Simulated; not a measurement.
# P: a listed cell, distorted in several ways

A set of self-consistent runs on P under moves of single atoms, random distortions, further strains and shifts, other functionals, to map its energy surface near the listed cell.

Program: an electronic-structure code. Level of theory: DFT PBE, scalar-relativistic, plane waves, PAW. These are calculated values, not measurements.

2 further runs of the same task are left out: 2 that didn't finish.

**1. The structure to begin with**

It takes space group R-3m (No. 166, trigonal). The conventional cell has a = 3.451 Å, b = 3.451 Å, c = 9.389 Å, α = 90.00°, β = 90.00°, γ = 120.00°. P (site symmetry 3m) has 3 P at 2.29 Å as nearest neighbours.

Structure file:

```cif
data_structure
_symmetry_space_group_name_H-M 'P 1'
_symmetry_Int_Tables_number 1
_cell_length_a 3.7102
_cell_length_b 3.7102
_cell_length_c 3.7102
_cell_angle_alpha 55.437
_cell_angle_beta 55.437
_cell_angle_gamma 55.437
_cell_volume 32.29
loop_
_atom_site_label
_atom_site_type_symbol
_atom_site_fract_x
_atom_site_fract_y
_atom_site_fract_z
_atom_site_occupancy
P1 P 0.22708 0.22708 0.22708 1
P2 P 0.77292 0.77292 0.77292 1
```

The structure comes from the Materials Project (structure only).

**2. A distortion of lower symmetry**

Against the listed cell: strain xx, yy, zz, yz, xz, xy = +4.9, +5.3, +3.6, -0.2, +0.3, +0.4 %; atoms moved by 0.15 Å root mean square, at most 0.15 Å.

File input.yaml:

```yaml
crystal:
  lattice:
    - [1.8218757284, 1.0502081937, 3.2447203298]
    - [-1.797591231, 1.0378520014, 3.2352633559]
    - [0.0014414723, -2.1028948783, 3.2447145319]
  atoms:
    - { symbol: P, position: [0.2012200377, 0.2364433313, 0.2012200377] }
    - { symbol: P, position: [0.7987799623, 0.7635566687, 0.7987799623] }
basis:
  ecutwfc: 420
kpoints:
  mp_grid: { grid: [12, 12, 12] }
hamiltonian:
  xc: pbe
scf:
  occupations: { method: gaussian, width: 0.1 }
output:
  forces: true
  stress: true
  eigenvalues: true
```

Started as:

```sh
$ dft run input.yaml --threads 1 --pin off --max-ram 1331MiB --backend cpu --events-out ev --progress --plain --runs-dir out
```

The log of the run (excerpt; [...] marks lines left out):

```text
Warning: 2 symmetry operations that the atoms keep within the bar at which the run's group was sought (crystal.symmetry.tolerance 1.0e-5, or twice it) were not taken beside the 2 unitary ones that the detection took (of a slab, those that keep its plane). If the more symmetric cell is [...]
Warning: RAYON_NUM_THREADS=1 ignored (pool sized by the plan → 1); use --threads N
[...]
Pseudopotentials: kind: paw
Pseudopotential: P, paw, valence charge 5, recommended cutoff 420 eV (normal), P.paw
Functional definition: PBE
[...]
Crystal: 2 atoms, lattice volume = 36.921 Å³
Basis set: ecut = 420 eV, 719 PW (Γ), exchange–correlation on 54×54×54 points (8 copies of the dense FFT grid, shifted against one another)
Bands: 9, of which v1, the nominal top of the filled ones, is band 5 counted from 1 (4 counted from 0)
Symmetry: 2 space group operations
k-points: 868 of 1728
[...]
SCF iter   1: F=—  HF=-1510.899925 eV  |F-HF|=—  |Δ(HF+E_count)|=         —  Δρ=2.77e-3  dr2=2.48e-3  ethr=1.77e-3  ⟨swp⟩=6.6  Hψ=68211  notcnv=0
[...]
SCF iter   6: F=-1510.899459 eV  HF=-1510.899459 eV  |F-HF|=4.60e-8  |Δ(HF+E_count)|=   3.07e-8  Δρ=1.19e-5  dr2=6.77e-8  ethr=1.00e-9  ⟨swp⟩=8.5  Hψ=48671  notcnv=0
[...]
SCF converged after 6 iterations
Free energy (F): -1510.899459 eV
[...]
E sigma→0 (E₀):  -1510.898330 eV
Entropy (-TS):   -0.002258 eV (-1.129 meV/atom)
Fermi energy:    7.984196 eV
[...]
--- Forces (eV/Å), atoms counted from 1 ---
  atom   1  P      0.86879050    -0.50161990     1.75453977
  atom   2  P     -0.86879050     0.50161990    -1.75453977
[...]
--- Stress (GPa, compression-positive) ---
       -0.745801      -2.117443       2.801048
       -2.117443      -3.190857      -1.617547
        2.801050      -1.617548       2.601070
  P = ⅓ Tr σ = -0.4452 GPa (-4.452 kbar)
--- Band table (eV; the first three rows and the last of 868) ---
  k-point 0: bands = ["-7.4407", "4.1751", "4.1802", "5.3143", "6.6348", "8.0964", "9.2960", "10.9711", "14.2782"]
[...]
```

Run time: 39 s. Hardware: 1 thread of an x86-64 CPU, shared host; peak memory 0.57 GiB.

Sizes of the forces (eV/Å): P1 2.02, P2 2.02.

**3. Random moves and strain, cell strained**

Against the listed cell: strain xx, yy, zz, yz, xz, xy = +1.7, +1.8, +2.0, -0.1, -0.1, +0.5 %; atoms moved by 0.06 Å root mean square, at most 0.06 Å.

File input.yaml:

```yaml
crystal:
  lattice:
    - [1.7567829429, 1.0215552961, 3.1906026872]
    - [-1.7532040112, 1.0042980443, 3.1941231665]
    - [-0.0131557526, -2.0312050932, 3.1940666817]
  atoms:
    - { symbol: P, position: [0.2376083964, 0.2359395327, 0.2067342564] }
    - { symbol: P, position: [0.7623916036, 0.7640604673, 0.7932657436] }
basis:
  ecutwfc: 420
kpoints:
  mp_grid: { grid: [12, 12, 12] }
hamiltonian:
  xc: pbe
scf:
  occupations: { method: gaussian, width: 0.1 }
output:
  forces: true
  stress: true
  eigenvalues: true
```

Started as:

```sh
$ dft run input.yaml --threads 1 --pin off --max-ram 1331MiB --backend cpu --events-out ev --progress --plain --runs-dir out
```

The log of the run (excerpt; [...] marks lines left out):

```text
Warning: RAYON_NUM_THREADS=1 ignored (pool sized by the plan → 1); use --threads N
[...]
Pseudopotentials: kind: paw
Pseudopotential: P, paw, valence charge 5, recommended cutoff 420 eV (normal), P.paw
Functional definition: PBE
[...]
Crystal: 2 atoms, lattice volume = 34.115 Å³
Basis set: ecut = 420 eV, 677 PW (Γ), exchange–correlation on 54×54×54 points (8 copies of the dense FFT grid, shifted against one another)
Bands: 9, of which v1, the nominal top of the filled ones, is band 5 counted from 1 (4 counted from 0)
Symmetry: 2 space group operations
Space group: P-1 (ITA 2), of the structure as read, at distance tolerance 3.2e-5 Å
k-points: 868 of 1728
[...]
SCF iter   1: F=—  HF=-1511.223408 eV  |F-HF|=—  |Δ(HF+E_count)|=         —  Δρ=2.68e-3  dr2=2.58e-3  ethr=1.77e-3  ⟨swp⟩=6.7  Hψ=68823  notcnv=0
[...]
SCF iter   6: F=-1511.222866 eV  HF=-1511.222866 eV  |F-HF|=3.71e-8  |Δ(HF+E_count)|=   3.76e-8  Δρ=1.14e-5  dr2=5.65e-8  ethr=1.00e-9  ⟨swp⟩=8.1  Hψ=47215  notcnv=0
[...]
SCF converged after 6 iterations
Free energy (F): -1511.222866 eV
[...]
E sigma→0 (E₀):  -1511.222408 eV
Entropy (-TS):   -0.000916 eV (-0.458 meV/atom)
Fermi energy:    9.338098 eV
[...]
--- Forces (eV/Å), atoms counted from 1 ---
  atom   1  P     -0.00568725    -0.44528961     0.06175767
  atom   2  P      0.00568725     0.44528961    -0.06175767
[...]
--- Stress (GPa, compression-positive) ---
       -3.034491      -0.817141       0.399124
       -0.817141      -0.723989      -2.220979
        0.399123      -2.220979      -2.336773
  P = ⅓ Tr σ = -2.0318 GPa (-20.318 kbar)
--- Band table (eV; the first three rows and the last of 868) ---
  k-point 0: bands = ["-6.6167", "5.4275", "6.1926", "6.3485", "7.0626", "10.5821", "11.3806", "12.5705", "14.7494"]
[...]
```

Wall time 34 s (1 thread of an x86-64 CPU, shared host); peak memory 0.56 GiB.

**4. One atom moved**

The change: atom 1 (P) moved by 0.04 Å.

File input.yaml:

```yaml
crystal:
  lattice:
    - [1.725725178, 0.9963478961, 3.1296800121]
    - [-1.725725178, 0.9963478961, 3.1296800121]
    - [0.0, -1.9926957921, 3.1296800121]
  atoms:
    - { symbol: P, position: [0.2318730723, 0.2318730723, 0.2318730723] }
    - { symbol: P, position: [0.77291975, 0.77291975, 0.77291975] }
basis:
  ecutwfc: 420
kpoints:
  mp_grid: { grid: [12, 12, 12] }
hamiltonian:
  xc: pbe
scf:
  occupations: { method: gaussian, width: 0.1 }
output:
  forces: true
  stress: true
  eigenvalues: true
```

Started as:

```sh
$ dft run input.yaml --threads 1 --pin off --max-ram 1331MiB --backend cpu --events-out ev --progress --plain --runs-dir out
```

The log of the run (excerpt; [...] marks lines left out):

```text
Warning: RAYON_NUM_THREADS=1 ignored (pool sized by the plan → 1); use --threads N
[...]
Pseudopotentials: kind: paw
Pseudopotential: P, paw, valence charge 5, recommended cutoff 420 eV (normal), P.paw
Functional definition: PBE
[...]
Crystal: 2 atoms, lattice volume = 32.287 Å³
Basis set: ecut = 420 eV, 629 PW (Γ), exchange–correlation on 50×50×50 points (8 copies of the dense FFT grid, shifted against one another)
Bands: 9, of which v1, the nominal top of the filled ones, is band 5 counted from 1 (4 counted from 0)
Symmetry: 12 space group operations
Space group: R-3m (ITA 166), of the structure as read, at distance tolerance 3.2e-5 Å
k-points: 189 of 1728
[...]
SCF iter   1: F=—  HF=-1511.261527 eV  |F-HF|=—  |Δ(HF+E_count)|=         —  Δρ=2.77e-3  dr2=2.55e-3  ethr=1.77e-3  ⟨swp⟩=6.4  Hψ=14796  notcnv=0
[...]
SCF iter   6: F=-1511.260790 eV  HF=-1511.260791 eV  |F-HF|=1.93e-8  |Δ(HF+E_count)|=   9.10e-8  Δρ=8.81e-6  dr2=3.02e-8  ethr=1.00e-9  ⟨swp⟩=7.6  Hψ=9858  notcnv=0
[...]
SCF converged after 6 iterations
Free energy (F): -1511.260790 eV
[...]
E sigma→0 (E₀):  -1511.260141 eV
Entropy (-TS):   -0.001298 eV (-0.649 meV/atom)
Fermi energy:    10.163713 eV
[...]
--- Forces (eV/Å), atoms counted from 1 ---
  atom   1  P      0.00000000    -0.00000000    -0.11846108
  atom   2  P     -0.00000000     0.00000000     0.11846108
[...]
--- Stress (GPa, compression-positive) ---
        0.823914       0.000000       0.000000
       -0.000000       0.823914      -0.000000
        0.000000      -0.000000      -0.997839
  P = ⅓ Tr σ = 0.2167 GPa (2.167 kbar)
--- Band table (eV; the first three rows and the last of 189) ---
  k-point 0: bands = ["-6.2522", "6.5799", "6.9253", "7.4433", "7.4433", "11.7677", "12.9825", "12.9825", "15.8593"]
[...]
```

Run time: 7.2 s. Hardware: 1 thread of an x86-64 CPU, shared host; peak memory 0.35 GiB.

Sizes of the forces (eV/Å): P1 0.12, P2 0.12.

**5. Another functional, on a distorted cell: r2SCAN**

What differs from the listed cell: strain xx, yy, zz, yz, xz, xy = +1.9, +1.9, +4.9, +0.0, +0.0, +0.0 %; atoms moved by 0.06 Å root mean square, at most 0.06 Å.

File input.yaml:

```yaml
crystal:
  lattice:
    - [1.7579789816, 1.0149696383, 3.2820641319]
    - [-1.7579789816, 1.0149696383, 3.2820641319]
    - [0.0, -2.0299392765, 3.2820641319]
  atoms:
    - { symbol: P, position: [0.2334706797, 0.2334706797, 0.2334706797] }
    - { symbol: P, position: [0.7665293203, 0.7665293203, 0.7665293203] }
basis:
  ecutwfc: 500
kpoints:
  mp_grid: { grid: [15, 15, 15] }
hamiltonian:
  xc: r2scan
scf:
  occupations: { method: gaussian, width: 0.1 }
output:
  forces: true
  stress: true
  eigenvalues: true
```

Started as:

```sh
$ dft run input.yaml --threads 1 --pin off --max-ram 1331MiB --backend cpu --events-out ev --progress --plain --runs-dir out
```

The log of the run (excerpt; [...] marks lines left out):

```text
Warning: RAYON_NUM_THREADS=1 ignored (pool sized by the plan → 1); use --threads N
[...]
Pseudopotentials: kind: paw
Pseudopotential: P, paw, valence charge 5, recommended cutoff 500 eV (meta_gga), P.paw
Functional definition: r2SCAN
[...]
Crystal: 2 atoms, lattice volume = 35.137 Å³
Basis set: ecut = 500 eV, 899 PW (Γ), exchange–correlation on 120×120×120 points (64 copies of the dense FFT grid, shifted against one another)
Bands: 9, of which v1, the nominal top of the filled ones, is band 5 counted from 1 (4 counted from 0)
Symmetry: 12 space group operations
Space group: R-3m (ITA 166), of the structure as read, at distance tolerance 3.3e-5 Å
k-points: 344 of 3375
[...]
SCF iter   1: F=—  HF=-1517.946424 eV  |F-HF|=—  |Δ(HF+E_count)|=         —  Δρ=5.19e-3  dr2=7.06e-3  dr2_τ=6.51e-3  ethr=1.77e-3  ⟨swp⟩=6.8  Hψ=27096  notcnv=0
[...]
SCF iter   7: F=-1517.966678 eV  HF=-1517.966678 eV  |F-HF|=1.64e-9  |Δ(HF+E_count)|=   3.80e-8  Δρ=3.34e-6  dr2=3.94e-9  dr2_τ=7.41e-11  ethr=1.00e-9  ⟨swp⟩=4.3  Hψ=9521  notcnv=0
[...]
SCF converged after 7 iterations
Free energy (F): -1517.966678 eV
[...]
E sigma→0 (E₀):  -1517.965984 eV
Entropy (-TS):   -0.001389 eV (-0.695 meV/atom)
Fermi energy:    8.759424 eV
[...]
--- Forces (eV/Å), atoms counted from 1 ---
  atom   1  P      0.00000000    -0.00000000    -1.55348487
  atom   2  P     -0.00000000     0.00000000     1.55348487
[...]
--- Stress (GPa, compression-positive) ---
       -7.098780      -0.000000      -0.000000
       -0.000000      -7.098780      -0.000000
       -0.000000      -0.000000     -13.121739
  P = ⅓ Tr σ = -9.1064 GPa (-91.064 kbar)
--- Band table (eV; the first three rows and the last of 344) ---
  k-point 0: bands = ["-7.3689", "4.5156", "5.2396", "6.5336", "6.5336", "11.2456", "12.0126", "12.0126", "15.0169"]
[...]
```

Run time: 31 s. Hardware: 1 thread of an x86-64 CPU, shared host; peak memory 0.55 GiB.

(Part 1 of 2 ends here.)
